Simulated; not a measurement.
# CuI: one candidate of a structure search

Aim: relax a trial structure of CuI and see where it ends.

Program: an electronic-structure code. Level of theory: DFT PBE, scalar-relativistic, plane waves, PAW. These are calculated values, not measurements.

## 1. The structure to begin with

Symmetry: P4/mmm, No. 123, tetragonal system. Conventional cell: a = 3.353 Å, b = 3.353 Å, c = 4.858 Å, α = 90.00°, β = 90.00°, γ = 90.00°. Cu (site symmetry 4/mmm) is surrounded by 4 Cu at 3.35 Å and 8 I at 3.39 Å. Around I (site symmetry 4/mmm) lie 4 I at 3.35 Å and 8 Cu at 3.39 Å.

As a file:

```
CELL_PARAMETERS angstrom
3.35255 0.00000 0.00000
0.00000 3.35255 0.00000
0.00000 0.00000 4.85805
ATOMIC_POSITIONS crystal
Cu 0.50000 0.50000 0.50000
I 0.00000 0.00000 0.00000
```

Recipe of the guess: species swapped into a database cell of VPt (P4/mmm, No. 123), with Cu on the V sites and I on the Pt sites. The dimensions are guesses.

## 2. A first look at the guess

Contents of input.yaml:

```yaml
crystal:
  lattice:
    - [3.3525502, 0.0, 0.0]
    - [0.0, 3.3525502, 0.0]
    - [0.0, 0.0, 4.85804853]
  atoms:
    - { symbol: Cu, position: [0.5, 0.5, 0.5], spin: 1.0 }
    - { symbol: I, position: [0.0, 0.0, 0.0] }
basis:
  ecutwfc: 420
kpoints:
  mp_grid: { grid: [6, 6, 4] }
hamiltonian:
  xc: pbe
scf:
  occupations: { method: gaussian, width: 0.1 }
  lower_state_search: "off"
output:
  forces: true
  stress: true
  eigenvalues: true
  populations: true
magnetization:
  spin_polarized: true
```

Started as:

```sh
$ dft run input.yaml --threads 1 --pin off --max-ram 2048MiB --backend cpu --events-out ev --progress --plain --runs-dir out
```

What it wrote:

```text
[... 50 lines left out ...]
SCF 1 converged in 16 iterations: F = -14136.274983 eV  dr2 = 9.37e-11
SCF converged after 16 iterations
Magnetization: 0.0000 μB (18.0000 up, 18.0000 down)
Absolute magnetization: 0.0000 μB (∫|ρ↑−ρ↓|, with the PAW one-centre terms)
Spin contamination: 0.0000 ħ² per cell (⟨S²⟩ above its minimum at these occupations)
Per-site moments (μB) at R_I (Å): [(-2.8934959760812757e-7, 1.3829269575), (1.3951836436646024e-6, 1.3829269575)]
Free energy (F): -14136.274983 eV
Harris-Foulkes:  -14136.274983 eV  (|F-HF|=1.06e-10)
Internal energy: -14136.272135 eV  (E = F + TS)
E sigma→0 (E₀):  -14136.273559 eV
Entropy (-TS):   -0.002849 eV (-1.424 meV/atom)
Fermi energy:    8.801772 eV
--- Per-component energies (eV) ---
  E_band       = -843.757388
  E_kinetic    = 487.836432
  E_local      = -6989.533370  (includes V_loc(G=0)·N_el)
  E_nonlocal   = 316.624441
  E_hartree    = 3238.166035
  E_xc         = -213.328254
  E_vxc        = -238.253215  (∫ρ·V_xc dr)
  E_paw        = -6494.271735  (= ΣΔE_a)
  E_vpaw       = -896.763386  (= ΣTr[D̂ρ^β])
  E_aug_tail   = 0.000318  (compensation charges beyond the density's cutoff)
  E_ewald      = -4481.766002
  E_smearing   = -0.002849  (= −TS)
  E_closure    = -0.000000  (closes the sum)
  Σ components = -14136.274983   (vs F -14136.274983, Δ=0.00e0)
--- Forces (eV/Å), atoms counted from 1 ---
  atom   1  Cu     0.00000000     0.00000000     0.00000000
  atom   2  I     -0.00000000     0.00000000     0.00000000
  max |Σ_I F_I| component: 1.00e-28 eV/Å
--- Stress (GPa, compression-positive) ---
        1.349489       0.000000       0.000000
        0.000000       1.349489       0.000000
        0.000000       0.000000      -8.081379
  P = ⅓ Tr σ = -1.7941 GPa (-17.941 kbar)
--- Band table (eV; the first three rows and the last of 60) ---
  k-point 0 ↑: bands = ["-102.8598", "-60.2944", "-60.2944", "-60.2578", "-36.9640", "-36.9431", "-36.9431", "-36.9188", "-36.9012", "-5.4985", "4.5803", "5.9538", "6.5322", "6.9786", "6.9786", "7.0704", "7.1852", "8.2641", "8.2641", "14.5693", "14.8903", "16.6022", "18.7596"]
  k-point 1 ↑: bands = ["-102.8598", "-60.2944", "-60.2944", "-60.2578", "-36.9640", "-36.9431", "-36.9431", "-36.9188", "-36.9012", "-5.4458", "3.3080", "6.5380", "6.6457", "6.8780", "6.8780", "7.0705", "8.4609", "8.4609", "8.6052", "14.2702", "14.9571", "15.9667", "17.4434"]
  k-point 2 ↑: bands = ["-102.8598", "-60.2944", "-60.2944", "-60.2578", "-36.9640", "-36.9431", "-36.9431", "-36.9188", "-36.9012", "-5.3909", "2.6372", "6.5438", "6.7345", "6.7957", "6.7957", "7.0707", "8.6459", "8.6459", "10.8063", "12.7971", "15.0316", "16.0905", "16.6961"]
  k-point 29 ↓: bands = ["-102.8596", "-60.2958", "-60.2958", "-60.2576", "-36.9555", "-36.9467", "-36.9467", "-36.9087", "-36.8943", "-3.2749", "4.1223", "4.1223", "5.4766", "6.9777", "7.1640", "7.1640", "7.1997", "7.7511", "10.7634", "10.7634", "10.8361", "10.9265", "18.9190"]
--- Löwdin populations: 2 sites ---
  site symbol       q [e]    m [muB]
     0     Cu     18.6916    -0.0000
     1      I     17.1803     0.0000
  spilling = 0.003559 (of n_electrons = 36.000000)
```

Wall time 5.6 s (1 thread of Intel Xeon Platinum 8375C at 2.90GHz (Ice Lake), shared host); peak memory 0.42 GiB.

By site:

| atom | Löwdin electrons |
| --- | --- |
| Cu1 | 18.69 |
| I2 | 17.18 |

Read-out: pressure -1.8 GPa, largest force 0.00 eV/Å, gap on this mesh none (metal). The relaxation goes to the converged mesh at once.

## 3. Relaxation on the finer mesh

Contents of input.yaml:

```yaml
crystal:
  lattice:
    - [3.3525502, 0.0, 0.0]
    - [0.0, 3.3525502, 0.0]
    - [0.0, 0.0, 4.85804853]
  atoms:
    - { symbol: Cu, position: [0.5, 0.5, 0.5] }
    - { symbol: I, position: [0.0, 0.0, 0.0] }
basis:
  ecutwfc: 420
kpoints:
  mp_grid: { grid: [16, 16, 12] }
hamiltonian:
  xc: pbe
scf:
  occupations: { method: gaussian, width: 0.1 }
output:
  forces: true
  stress: true
  eigenvalues: true
relax:
  adjacent_minimum: "off"
  f_tol: 0.01
  max_steps: 80
  cell: { stress_tol: 0.05 }
```

Started as:

```sh
$ dft run input.yaml --threads 1 --pin off --max-ram 2048MiB --backend cpu --events-out ev --progress --plain --runs-dir out
```

What it wrote:

```text
Warning: RAYON_NUM_THREADS=1 ignored (pool sized by the plan → 1); use --threads N
Engine: dft, x86_64-unknown-linux-gnu
Pseudopotentials: kind: paw
Pseudopotential: Cu, paw, valence charge 19, recommended cutoff 420 eV (normal), Cu.paw
Pseudopotential: I, paw, valence charge 17, recommended cutoff 420 eV (normal), I.paw
Functional definition: PBE
  parameter kappa = 0.804
  parameter beta = 0.06672455060314922
  exchange = pbe_x(kappa = kappa, mu = beta*pi^2/3)
  correlation = pbe_c(beta = beta)
Crystal: 2 atoms, lattice volume = 54.602 Å³
Basis set: ecut = 420 eV, 1065 PW (Γ), exchange–correlation on 48×48×72 points (8 copies of the dense FFT grid, shifted against one another)
Bands: 22, of which v1, the nominal top of the filled ones, is band 18 counted from 1 (17 counted from 0)
Symmetry: 16 space group operations
Space group: P4/mmm (ITA 123), of the structure as read, at distance tolerance 3.8e-5 Å
k-points: 315 of 3072
Non-local potential: Cu, projectors of the file, l = 0: 3, l = 1: 2, l = 2: 3, l = 3: 1
Non-local potential: I, projectors of the file, l = 0: 2, l = 1: 2, l = 2: 2, l = 3: 2
PAW form: soft (Blöchl's): semilocal exchange-correlation on the pseudo side does not see the compensation charge
PAW one-centre angular grid: Cu, 590 points (default); XC on 64 Gauss nodes
PAW one-centre angular grid: I, 590 points (default); XC on 64 Gauss nodes
Initial density: superposition of atomic densities (neutral atoms: chi_scale 0, normalization atom), corrected by the library's trained network
Initial wavefunctions: pseudopotential atomic-orbital guess
Functional: x = pbe(κ = 0.804, μ = 0.2195149727645171), c = pbe(β = 0.06672455060314922)
SCF iter   1: F=—  HF=-14136.237670 eV  |F-HF|=—  |Δ(HF+E_count)|=         —  Δρ=3.30e-3  dr2=7.82e-3  ethr=1.77e-3  ⟨swp⟩=5.8  Hψ=31757  notcnv=0
preconditioner: auto → Kerker (q_TF=auto, 2.545 Å⁻¹)  [metal: Δε(μ)=0.003 eV  Ē_g=7.716 eV  σ=0.100 eV  W_gap=0.02  n_scr=14 (ndim 8)  ℏωp=21.3 eV  f_vac=0.001  D(μ)=1.36/eV (n_scr^D=6)]
SCF iter   2: F=—  HF=-14136.235872 eV  |F-HF|=—  |Δ(HF+E_count)|=   1.80e-3  Δρ=1.61e-3  dr2=2.43e-3  ethr=2.17e-5  ⟨swp⟩=2.0  Hψ=11411  notcnv=0
SCF iter   3: F=—  HF=-14136.235299 eV  |F-HF|=—  |Δ(HF+E_count)|=   5.72e-4  Δρ=8.49e-4  dr2=3.75e-4  ethr=6.74e-6  ⟨swp⟩=2.4  Hψ=10357  notcnv=0
SCF iter   4: F=—  HF=-14136.235213 eV  |F-HF|=—  |Δ(HF+E_count)|=   8.58e-5  Δρ=2.38e-4  dr2=3.33e-5  ethr=1.04e-6  ⟨swp⟩=2.1  Hψ=9551  notcnv=0
SCF iter   5: F=—  HF=-14136.235225 eV  |F-HF|=—  |Δ(HF+E_count)|=   1.20e-5  Δρ=7.54e-5  dr2=6.19e-6  ethr=9.26e-8  ⟨swp⟩=2.0  Hψ=9564  notcnv=0
SCF iter   6: F=—  HF=-14136.235225 eV  |F-HF|=—  |Δ(HF+E_count)|=   9.05e-7  Δρ=3.16e-5  dr2=9.67e-7  ethr=1.72e-8  ⟨swp⟩=2.1  Hψ=9918  notcnv=0
SCF iter   7: F=—  HF=-14136.235225 eV  |F-HF|=—  |Δ(HF+E_count)|=   3.14e-7  Δρ=1.63e-5  dr2=1.90e-7  ethr=2.69e-9  ⟨swp⟩=2.1  Hψ=9916  notcnv=0
SCF iter   8: F=-14136.235225 eV  HF=-14136.235225 eV  |F-HF|=7.36e-9  |Δ(HF+E_count)|=   1.46e-8  Δρ=4.45e-6  dr2=1.36e-8  ethr=2.78e-10  ⟨swp⟩=5.5  Hψ=29711  notcnv=0
SCF 1 converged in 8 iterations: F = -14136.235225 eV  dr2 = 1.36e-8
relax step   1: F+E_penalty+E_count = -14136.23522487 eV  Δ(F+E_penalty+E_count) = +0.000e0 eV  max|allowed force component| = 5.091e-29 eV/Å  Δτ_max = 0.0000 Å  P = -1.551 GPa  Ω = 54.602 Å³  (8 SCF iters, dr2 threshold 1.00e-7 eV, accepted)
Crystal: 2 atoms, lattice volume = 53.393 Å³
Basis set: ecut = 420 eV, 1043 PW (Γ), exchange–correlation on 48×48×72 points (8 copies of the dense FFT grid, shifted against one another)
Initial density: handed on by an earlier stage of this run
Initial wavefunctions: those handed on with the density
iter 1 solved again at ethr=2.13e-5 eV; its pass at ethr=3.10e-3 eV (dr2=7.68e-3 eV) is discarded
SCF iter   1: F=—  HF=-14136.409332 eV  |F-HF|=—  |Δ(HF+E_count)|=         —  Δρ=2.50e-3  dr2=7.59e-3  ethr=2.13e-5  ⟨swp⟩=1.4  Hψ=44435  notcnv=0
preconditioner: auto → Kerker (q_TF=auto, 2.555 Å⁻¹)  [metal: Δε(μ)=0.003 eV  Ē_g=7.833 eV  σ=0.100 eV  W_gap=0.02  n_scr=14 (ndim 8)  ℏωp=21.6 eV  f_vac=0.001  D(μ)=1.44/eV (n_scr^D=6)]
SCF iter   2: F=—  HF=-14136.408337 eV  |F-HF|=—  |Δ(HF+E_count)|=   9.95e-4  Δρ=1.46e-3  dr2=3.13e-3  ethr=2.11e-5  ⟨swp⟩=1.0  Hψ=6930  notcnv=0
SCF iter   3: F=—  HF=-14136.407727 eV  |F-HF|=—  |Δ(HF+E_count)|=   6.10e-4  Δρ=8.87e-4  dr2=3.80e-4  ethr=8.70e-6  ⟨swp⟩=2.0  Hψ=8746  notcnv=0
SCF iter   4: F=—  HF=-14136.407735 eV  |F-HF|=—  |Δ(HF+E_count)|=   7.72e-6  Δρ=9.78e-4  dr2=3.72e-4  ethr=1.05e-6  ⟨swp⟩=2.0  Hψ=12578  notcnv=0
SCF iter   5: F=—  HF=-14136.407661 eV  |F-HF|=—  |Δ(HF+E_count)|=   7.42e-5  Δρ=1.40e-4  dr2=1.79e-5  ethr=1.03e-6  ⟨swp⟩=2.0  Hψ=8699  notcnv=0
SCF iter   6: F=—  HF=-14136.407671 eV  |F-HF|=—  |Δ(HF+E_count)|=   1.05e-5  Δρ=5.66e-5  dr2=1.29e-6  ethr=4.96e-8  ⟨swp⟩=2.0  Hψ=9804  notcnv=0
SCF iter   7: F=-14136.407673 eV  HF=-14136.407673 eV  |F-HF|=5.93e-8  |Δ(HF+E_count)|=   1.53e-6  Δρ=1.48e-5  dr2=1.25e-7  ethr=5.56e-10  ⟨swp⟩=4.8  Hψ=36570  notcnv=0
SCF 2 converged in 7 iterations: F = -14136.407673 eV  dr2 = 1.25e-7
relax step   2: F+E_penalty+E_count = -14136.40767262 eV  Δ(F+E_penalty+E_count) = -1.724e-1 eV  max|allowed force component| = 7.691e-29 eV/Å  Δτ_max = 0.0000 Å  P = -1.451 GPa  Ω = 53.393 Å³  energy of the carried Pulay correction = +3.236e-4 eV  (7 SCF iters, dr2 threshold 2.00e-7 eV, accepted)
Crystal: 2 atoms, lattice volume = 51.922 Å³
Basis set: ecut = 420 eV, 1019 PW (Γ), exchange–correlation on 48×48×72 points (8 copies of the dense FFT grid, shifted against one another)
iter 1 solved again at ethr=9.65e-6 eV; its pass at ethr=3.10e-3 eV (dr2=3.47e-3 eV) is discarded
SCF iter   1: F=—  HF=-14136.590430 eV  |F-HF|=—  |Δ(HF+E_count)|=         —  Δρ=2.33e-3  dr2=3.45e-3  ethr=9.65e-6  ⟨swp⟩=2.0  Hψ=50989  notcnv=0
preconditioner: auto → Kerker (q_TF=auto, 2.567 Å⁻¹)  [metal: Δε(μ)=0.010 eV  Ē_g=7.961 eV  σ=0.100 eV  W_gap=0.06  n_scr=14 (ndim 8)  ℏωp=21.9 eV  f_vac=0.001  D(μ)=1.42/eV (n_scr^D=6)]
SCF iter   2: F=—  HF=-14136.590034 eV  |F-HF|=—  |Δ(HF+E_count)|=   3.96e-4  Δρ=1.29e-3  dr2=1.64e-3  ethr=9.58e-6  ⟨swp⟩=1.9  Hψ=8051  notcnv=0
SCF iter   3: F=—  HF=-14136.590126 eV  |F-HF|=—  |Δ(HF+E_count)|=   9.21e-5  Δρ=2.18e-3  dr2=1.56e-3  ethr=4.57e-6  ⟨swp⟩=2.5  Hψ=12018  notcnv=0
SCF iter   4: F=—  HF=-14136.589698 eV  |F-HF|=—  |Δ(HF+E_count)|=   4.28e-4  Δρ=4.05e-4  dr2=9.65e-5  ethr=4.33e-6  ⟨swp⟩=2.3  Hψ=10395  notcnv=0
SCF iter   5: F=—  HF=-14136.589702 eV  |F-HF|=—  |Δ(HF+E_count)|=   4.15e-6  Δρ=1.46e-4  dr2=1.35e-5  ethr=2.68e-7  ⟨swp⟩=2.0  Hψ=9430  notcnv=0
SCF iter   6: F=—  HF=-14136.589702 eV  |F-HF|=—  |Δ(HF+E_count)|=   5.24e-7  Δρ=8.24e-5  dr2=2.79e-6  ethr=3.75e-8  ⟨swp⟩=2.0  Hψ=9701  notcnv=0
SCF iter   7: F=-14136.589702 eV  HF=-14136.589702 eV  |F-HF|=8.23e-9  |Δ(HF+E_count)|=   3.42e-7  Δρ=8.40e-6  dr2=4.46e-8  ethr=5.56e-10  ⟨swp⟩=5.2  Hψ=39894  notcnv=0
SCF 3 converged in 7 iterations: F = -14136.589702 eV  dr2 = 4.46e-8
relax step   3: F+E_penalty+E_count = -14136.58970225 eV  Δ(F+E_penalty+E_count) = -1.820e-1 eV  max|allowed force component| = 1.278e-28 eV/Å  Δτ_max = 0.0000 Å  P = -1.182 GPa  Ω = 51.922 Å³  energy of the carried Pulay correction = +7.258e-4 eV  (7 SCF iters, dr2 threshold 2.00e-7 eV, accepted)
[... from here on, the SCF cycles and remarks between the steps are left out ...]
relax step   4: F+E_penalty+E_count = -14136.75580911 eV  Δ(F+E_penalty+E_count) = -1.661e-1 eV  max|allowed force component| = 1.144e-28 eV/Å  Δτ_max = 0.0000 Å  P = -0.745 GPa  Ω = 50.406 Å³  energy of the carried Pulay correction = +1.151e-3 eV  (7 SCF iters, dr2 threshold 2.00e-7 eV, accepted)
relax step   5: F+E_penalty+E_count = -14136.88193335 eV  Δ(F+E_penalty+E_count) = -1.261e-1 eV  max|allowed force component| = 1.972e-31 eV/Å  Δτ_max = 0.0000 Å  P = -0.012 GPa  Ω = 48.861 Å³  energy of the carried Pulay correction = +1.598e-3 eV  (7 SCF iters, dr2 threshold 2.00e-7 eV, accepted)
relax step   6: F+E_penalty+E_count = -14136.94116444 eV  Δ(F+E_penalty+E_count) = -5.923e-2 eV  max|allowed force component| = 0.000e0 eV/Å  Δτ_max = 0.0000 Å  P = +0.123 GPa  Ω = 48.488 Å³  energy of the carried Pulay correction = +1.712e-3 eV  (8 SCF iters, dr2 threshold 2.00e-7 eV, accepted)
relax step   7: F+E_penalty+E_count = -14136.94125299 eV  Δ(F+E_penalty+E_count) = -8.855e-5 eV  max|allowed force component| = 2.524e-29 eV/Å  Δτ_max = 0.0000 Å  P = -0.052 GPa  Ω = 48.719 Å³  energy of the carried Pulay correction = +1.645e-3 eV  (6 SCF iters, dr2 threshold 1.03e-7 eV, accepted)
relax step   8: F+E_penalty+E_count = -14136.94129087 eV  Δ(F+E_penalty+E_count) = -3.788e-5 eV  max|allowed force component| = 6.311e-30 eV/Å  Δτ_max = 0.0000 Å  P = +0.003 GPa  Ω = 48.644 Å³  energy of the carried Pulay correction = +1.667e-3 eV  (5 SCF iters, dr2 threshold 1.76e-8 eV, accepted)
relax step   9: F+E_penalty+E_count = -14136.94175465 eV  Δ(F+E_penalty+E_count) = -4.638e-4 eV  max|allowed force component| = 0.000e0 eV/Å  Δτ_max = 0.0000 Å  P = +0.069 GPa  Ω = 48.644 Å³  stress off target by 1.16e-1 GPa  SCF on the basis re-selected at this cell (its energy is not comparable with the rows above)  (9 SCF iters)
relax step  10: F+E_penalty+E_count = -14136.94179240 eV  Δ(F+E_penalty+E_count) = -3.775e-5 eV  max|allowed force component| = 9.861e-32 eV/Å  Δτ_max = 0.0000 Å  P = +0.009 GPa  Ω = 48.731 Å³  energy of the carried Pulay correction = -2.677e-5 eV  (6 SCF iters, dr2 threshold 3.37e-8 eV, accepted)
iter 1 solved again at ethr=8.44e-8 eV; its pass at ethr=3.10e-3 eV (dr2=3.04e-5 eV) is discarded
SCF iter   1: F=—  HF=-14136.940489 eV  |F-HF|=—  |Δ(HF+E_count)|=         —  Δρ=5.59e-4  dr2=3.33e-6  ethr=8.44e-8  ⟨swp⟩=3.4  Hψ=49970  notcnv=0
preconditioner: auto → Kerker (q_TF=auto, 2.594 Å⁻¹)  [metal: Δε(μ)=0.010 eV  Ē_g=8.298 eV  σ=0.100 eV  W_gap=0.06  n_scr=18 (ndim 8)  ℏωp=22.6 eV  f_vac=0.000  D(μ)=1.15/eV (n_scr^D=6)]
SCF iter   2: F=—  HF=-14136.941481 eV  |F-HF|=—  |Δ(HF+E_count)|=   9.92e-4  Δρ=2.84e-4  dr2=8.82e-7  ethr=9.26e-9  ⟨swp⟩=2.0  Hψ=9486  notcnv=0
SCF iter   3: F=—  HF=-14136.941814 eV  |F-HF|=—  |Δ(HF+E_count)|=   3.33e-4  Δρ=6.97e-5  dr2=1.09e-6  ethr=2.45e-9  ⟨swp⟩=2.0  Hψ=12649  notcnv=0
SCF iter   4: F=—  HF=-14136.941817 eV  |F-HF|=—  |Δ(HF+E_count)|=   3.23e-6  Δρ=8.80e-6  dr2=1.03e-8  ethr=2.45e-9  ⟨swp⟩=2.0  Hψ=9113  notcnv=0
SCF iter   5: F=—  HF=-14136.941817 eV  |F-HF|=—  |Δ(HF+E_count)|=   2.63e-7  Δρ=2.34e-6  dr2=3.13e-9  ethr=2.86e-11  ⟨swp⟩=2.1  Hψ=8133  notcnv=0
SCF iter   6: F=—  HF=-14136.941817 eV  |F-HF|=—  |Δ(HF+E_count)|=  4.00e-11  Δρ=4.89e-7  dr2=1.63e-10  ethr=8.69e-12  ⟨swp⟩=2.0  Hψ=9720  notcnv=0
SCF iter   7: F=—  HF=-14136.941817 eV  |F-HF|=—  |Δ(HF+E_count)|=  6.91e-11  Δρ=4.56e-7  dr2=7.51e-11  ethr=1.00e-12  ⟨swp⟩=2.0  Hψ=9612  notcnv=0
SCF iter   8: F=-14136.941817 eV  HF=-14136.941817 eV  |F-HF|=3.64e-12  |Δ(HF+E_count)|=  1.46e-11  Δρ=1.06e-7  dr2=5.47e-12  ethr=1.00e-12  ⟨swp⟩=6.6  Hψ=36998  notcnv=0
SCF 11 converged in 8 iterations: F = -14136.941817 eV  dr2 = 5.47e-12
relax step  11: F+E_penalty+E_count = -14136.94181749 eV  Δ(F+E_penalty+E_count) = -2.510e-5 eV  max|allowed force component| = 1.972e-31 eV/Å  Δτ_max = 0.0000 Å  P = +0.008 GPa  Ω = 48.731 Å³  stress off target by 1.33e-2 GPa  SCF on the basis re-selected at this cell (its energy is not comparable with the rows above)  (8 SCF iters)
basis re-selected at this cell: Δ(F+E_penalty+E_count) = -2.510e-5 eV, ΔP = -0.000 GPa vs the last step (what re-selecting the basis moved, of the pressure what is left beyond the Pulay correction that the steps carried, after the strain that the cell walked since its last selection, with what the two solves' SCF thresholds leave and, on support functions, any second-order correction that the steps lacked; it is no measure of the basis error at this ecutwfc). This SCF's stress stands 1.33e-2 GPa from its target on what of the cell is left free (relax.cell.stress_tol is 5.00e-2 GPa) and its largest allowed force component is 1.97e-31 eV/Å (relax.f_tol is 1.00e-2 eV/Å): within both
SCF converged after 8 iterations
Free energy (F): -14136.941817 eV
Harris-Foulkes:  -14136.941817 eV  (|F-HF|=3.64e-12)
Internal energy: -14136.936071 eV  (E = F + TS)
E sigma→0 (E₀):  -14136.938944 eV
Entropy (-TS):   -0.005747 eV (-2.873 meV/atom)
Fermi energy:    9.878502 eV
--- Per-component energies (eV) ---
  E_band       = -789.451182
  E_kinetic    = 488.948014
  E_local      = -6698.130726  (includes V_loc(G=0)·N_el)
  E_nonlocal   = 318.715288
  E_hartree    = 3120.294622
  E_xc         = -214.048076
  E_vxc        = -239.320475  (∫ρ·V_xc dr)
  E_paw        = -6496.263057  (= ΣΔE_a)
  E_vpaw       = -900.252936  (= ΣTr[D̂ρ^β])
  E_aug_tail   = 0.000297  (compensation charges beyond the density's cutoff)
  E_ewald      = -4656.452433
  E_smearing   = -0.005747  (= −TS)
  E_closure    = 0.000000  (closes the sum)
  Σ components = -14136.941817   (vs F -14136.941817, Δ=0.00e0)
--- Forces (eV/Å), atoms counted from 1 ---
  atom   1  Cu     0.00000000     0.00000000     0.00000000
  atom   2  I      0.00000000    -0.00000000     0.00000000
  max |Σ_I F_I| component: 3.94e-31 eV/Å
--- Stress (GPa, compression-positive) ---
        0.013315       0.000000       0.000000
        0.000000       0.013315       0.000000
        0.000000       0.000000      -0.001632
  P = ⅓ Tr σ = 0.0083 GPa (0.083 kbar)
--- Band table (eV; the first three rows and the last of 315) ---
  k-point 0: bands = ["-101.4218", "-58.8479", "-58.8469", "-58.8469", "-35.2060", "-35.2045", "-35.1976", "-35.1976", "-35.1964", "-3.8910", "7.9566", "7.9574", "8.3577", "8.3577", "8.3671", "8.3705", "8.3705", "8.3706", "9.5526", "15.4464", "15.4499", "20.0880"]
  k-point 1: bands = ["-101.4218", "-58.8480", "-58.8469", "-58.8469", "-35.2057", "-35.2045", "-35.1976", "-35.1976", "-35.1964", "-3.8486", "7.4976", "7.9640", "8.1385", "8.1385", "8.1583", "8.3717", "8.6372", "8.6372", "10.1057", "15.4881", "15.7538", "19.7199"]
  k-point 2: bands = ["-101.4218", "-58.8480", "-58.8469", "-58.8469", "-35.2047", "-35.2045", "-35.1978", "-35.1978", "-35.1964", "-3.7281", "6.4324", "7.9595", "7.9595", "7.9820", "8.2055", "8.3748", "8.9529", "8.9529", "10.8368", "15.6114", "16.4371", "18.8644"]
  k-point 314: bands = ["-101.4219", "-58.8483", "-58.8473", "-58.8473", "-35.1998", "-35.1998", "-35.1987", "-35.1980", "-35.1965", "-1.8917", "5.7208", "5.7260", "5.7260", "8.5206", "8.5208", "9.1984", "9.2002", "9.2002", "11.7318", "11.7318", "11.7319", "11.8917"]
--- Relaxed structure (9 steps of the walk, 9 accepted, 2 SCFs on fresh bases) ---
  F+E_penalty+E_count = -14136.94181749 eV   max|allowed force component| = 1.972e-31 eV/Å   (the final SCF, on the basis selected at the relaxed cell)
  cell:  # Å, volume = 48.7306 Å³
    - [3.653500624207516, -1.584934254043112e-33, 0.0]
    - [-9.041571247896947e-34, 3.653500624207516, 0.0]
    - [0.0, 0.0, 3.650760587261163]
  atoms:
    - { symbol: Cu, position: [0.5, 0.5, 0.5] }
    - { symbol: I, position: [-2.2755687108985413e-35, -6.521660712282414e-37, 0.0] }
```

Run time: 2.8 min. Hardware: 1 thread of Intel Xeon Platinum 8375C at 2.90GHz (Ice Lake), shared host; peak memory 0.65 GiB.

The steps of the relaxation:

| step | E - E(step 1) (eV/cell) | largest force component (eV/Å) | pressure (GPa) | volume (Å³) |
| --- | --- | --- | --- | --- |
| 1 | 0.0000 | 0.0000 | -1.55 | 54.60 |
| 2 | -0.1724 | 0.0000 | -1.45 | 53.39 |
| 3 | -0.3545 | 0.0000 | -1.18 | 51.92 |
| 4 | -0.5206 | 0.0000 | -0.74 | 50.41 |
| 5 | -0.6467 | 0.0000 | -0.01 | 48.86 |
| 6 | -0.7059 | 0.0000 | 0.12 | 48.49 |
| 7 | -0.7060 | 0.0000 | -0.05 | 48.72 |
| 8 | -0.7061 | 0.0000 | 0.00 | 48.64 |
| 9 | -0.7065 | 0.0000 | 0.07 | 48.64 |
| 10 | -0.7066 | 0.0000 | 0.01 | 48.73 |
| 11 | -0.7066 | 0.0000 | 0.01 | 48.73 |

Step 1 is the start. Steps 9, 11 each repeat the geometry before them on a plane-wave basis chosen anew, so the energy can jump there without any move.

|  | before | after | change |
| --- | --- | --- | --- |
| a (Å) | 3.353 | 3.654 | +9.0 % |
| b (Å) | 3.353 | 3.654 | +9.0 % |
| c (Å) | 4.858 | 3.651 | -24.9 % |
| volume (Å³/atom) | 27.30 | 24.37 | -10.8 % |
| shortest distance (Å) | 3.353 | 3.163 | -5.6 % |
| space group (0.01 Å) | P4/mmm | Pm-3m | changed |

Forces and stress were held to the start's 16 operations: a distortion of lower symmetry was not tested.

(Continued in part 2 of 2.)
